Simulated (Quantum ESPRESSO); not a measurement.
# HfTaNO3 (Pmm2) in Quantum ESPRESSO: equation of state, part 2 of 2

Quantum ESPRESSO 7.5. Earlier steps stand in the parts before.

### Step 4. Single point, PBE, 10.94 Å³/atom

Input file pw.in:

```
&CONTROL
  calculation = 'scf'
  prefix = 'pwscf'
  outdir = './tmp'
  pseudo_dir = './pseudo'
  tstress = .true.
  disk_io = 'nowf'
/
&SYSTEM
  ibrav = 0
  nat = 6
  ntyp = 4
  ecutwfc = 60
  ecutrho = 480
  nbnd = 33
  occupations = 'smearing'
  smearing = 'fd'
  degauss = 0.00367493
/
&ELECTRONS
  conv_thr = 1.2d-09
  electron_maxstep = 120
  mixing_beta = 0.5
/
ATOMIC_SPECIES
Ta   180.9479 Ta_pbe_v1.uspp.F.UPF
Hf   178.4900 Hf-sp.oncvpsp.upf
O     15.9990 O.pbe-n-kjpaw_psl.0.1.UPF
N     14.0070 N.pbe-n-radius_5.UPF
CELL_PARAMETERS angstrom
   3.4998069385    0.0000000000    0.0000000000
   0.0000000000    3.5654970728    0.0000000000
   0.0000000000    0.0000000000    5.2587180435
ATOMIC_POSITIONS crystal
Ta     0.5000000000    0.5000000000    0.7606720000
Hf     0.0000000000    0.0000000000    0.2380670000
O      0.0000000000    0.5000000000    0.0592110000
O      0.5000000000    0.0000000000    0.4383620000
O      0.0000000000    0.5000000000    0.5746100000
N      0.5000000000    0.0000000000    0.9290780000
K_POINTS automatic
8 8 5 0 0 0
```

Run with:

```console
$ OMP_NUM_THREADS=1 mpirun -n 2 pw.x -nk 2 -in pw.in > pw.out
```

It took 57 s on 2 MPI ranks of Intel Xeon 6975P-C (Granite Rapids), shared host; peak memory 0.8 GiB.

It converged, with:

* Free energy: -5450.3449 eV
* Pressure: 4.6 GPa
* Band gap on the k mesh: 1.96 eV, indirect (least direct gap 2.09 eV)

Caveat: spin-orbit coupling is left out, which moves the levels of the heavy elements; an odd mesh through Γ misses points on the zone boundary, where band edges often lie.

### Step 5. Single point, PBE, 11.16 Å³/atom

Edit pw.in of step 4 so:

```diff
@@ -30,5 +30,5 @@
 CELL_PARAMETERS angstrom
-   3.4998069385    0.0000000000    0.0000000000
-   0.0000000000    3.5654970728    0.0000000000
-   0.0000000000    0.0000000000    5.2587180435
+   3.5234550000    0.0000000000    0.0000000000
+   0.0000000000    3.5895890000    0.0000000000
+   0.0000000000    0.0000000000    5.2942510000
 ATOMIC_POSITIONS crystal
```

Run with:

```console
$ OMP_NUM_THREADS=1 mpirun -n 2 pw.x -nk 2 -in pw.in > pw.out
```

It took 60 s on 2 MPI ranks of Intel Xeon 6975P-C (Granite Rapids), shared host; peak memory 0.82 GiB.

It converged, with:

```yaml
Free_energy: -5450.3638 eV
Pressure: -0.8 GPa
Band_gap_on_the_k_mesh: 1.92 eV, indirect (least direct gap 2.04 eV)
```

Caveat: spin-orbit coupling is left out, which moves the levels of the heavy elements; an odd mesh through Γ misses points on the zone boundary, where band edges often lie.

### Step 6. Single point, PBE, 11.38 Å³/atom

Edit pw.in of step 5 so:

```diff
@@ -30,5 +30,5 @@
 CELL_PARAMETERS angstrom
-   3.5234550000    0.0000000000    0.0000000000
-   0.0000000000    3.5895890000    0.0000000000
-   0.0000000000    0.0000000000    5.2942510000
+   3.5467898191    0.0000000000    0.0000000000
+   0.0000000000    3.6133618054    0.0000000000
+   0.0000000000    0.0000000000    5.3293132867
 ATOMIC_POSITIONS crystal
```

Potentials or basis: SSSP 1.3 efficiency PBE.

Run with:

```console
$ OMP_NUM_THREADS=1 mpirun -n 2 pw.x -nk 2 -in pw.in > pw.out
```

Run time: 68 s. Hardware: 2 MPI ranks of Intel Xeon 6975P-C (Granite Rapids), shared host; peak memory 0.84 GiB.

Results (log left out):

- Free energy: -5450.3395 eV
- Pressure: -5.7 GPa
- Band gap on the k mesh: 1.88 eV, indirect (least direct gap 1.99 eV)

Caveat: spin-orbit coupling is left out, which moves the levels of the heavy elements; an odd mesh through Γ misses points on the zone boundary, where band edges often lie.

### Step 7. Single point, PBE, 11.61 Å³/atom

Edit pw.in of step 6 so:

```diff
@@ -30,5 +30,5 @@
 CELL_PARAMETERS angstrom
-   3.5467898191    0.0000000000    0.0000000000
-   0.0000000000    3.6133618054    0.0000000000
-   0.0000000000    0.0000000000    5.3293132867
+   3.5698215672    0.0000000000    0.0000000000
+   0.0000000000    3.6368258512    0.0000000000
+   0.0000000000    0.0000000000    5.3639201868
 ATOMIC_POSITIONS crystal
```

Run with:

```console
$ OMP_NUM_THREADS=1 mpirun -n 2 pw.x -nk 2 -in pw.in > pw.out
```

It took 68 s on 2 MPI ranks of Intel Xeon 6975P-C (Granite Rapids), shared host; peak memory 0.84 GiB.

It converged, with:

| Quantity | Value |
| --- | --- |
| Free energy | -5450.2764 eV |
| Pressure | -10.1 GPa |
| Band gap on the k mesh | 1.84 eV, indirect (least direct gap 1.94 eV) |

Caveat: spin-orbit coupling is left out, which moves the levels of the heavy elements; an odd mesh through Γ misses points on the zone boundary, where band edges often lie.

### Step 8. Single point, PBE, 11.83 Å³/atom

Edit pw.in of step 7 so:

```diff
@@ -30,5 +30,5 @@
 CELL_PARAMETERS angstrom
-   3.5698215672    0.0000000000    0.0000000000
-   0.0000000000    3.6368258512    0.0000000000
-   0.0000000000    0.0000000000    5.3639201868
+   3.5925598972    0.0000000000    0.0000000000
+   0.0000000000    3.6599909716    0.0000000000
+   0.0000000000    0.0000000000    5.3980862047
 ATOMIC_POSITIONS crystal
```

Run with:

```console
$ OMP_NUM_THREADS=1 mpirun -n 2 pw.x -nk 2 -in pw.in > pw.out
```

It took 70 s on 2 MPI ranks of Intel Xeon 6975P-C (Granite Rapids), shared host; peak memory 0.86 GiB.

The run converged. Its results:

```yaml
Free_energy: -5450.1782 eV
Pressure: -14.0 GPa
Band_gap_on_the_k_mesh: 1.81 eV, indirect (least direct gap 1.89 eV)
```

Caveat: spin-orbit coupling is left out, which moves the levels of the heavy elements; an odd mesh through Γ misses points on the zone boundary, where band edges often lie.

### Step 9. Equation of state, PBE

Potentials or basis: SSSP 1.3 efficiency PBE.

This step only gathers the single runs of the series.

Results:

| Quantity | Value |
| --- | --- |
| Equilibrium volume | 11.14 Å³/atom |
| Bulk modulus at fixed shape and positions | 260 GPa |
| Pressure derivative of the bulk modulus | 4.2 |

Energy against volume, from the lowest point:
| volume (Å³/atom) | energy (meV/atom) |
| --- | --- |
| 10.490 | 34.31 |
| 10.714 | 14.29 |
| 10.937 | 3.15 |
| 11.160 | 0.00 |
| 11.383 | 4.04 |
| 11.606 | 14.57 |
| 11.830 | 30.93 |

Caveat: the cell was scaled at fixed shape and fractional positions, which overstates the stiffness of a crystal with free parameters, most of all of layers and chains.
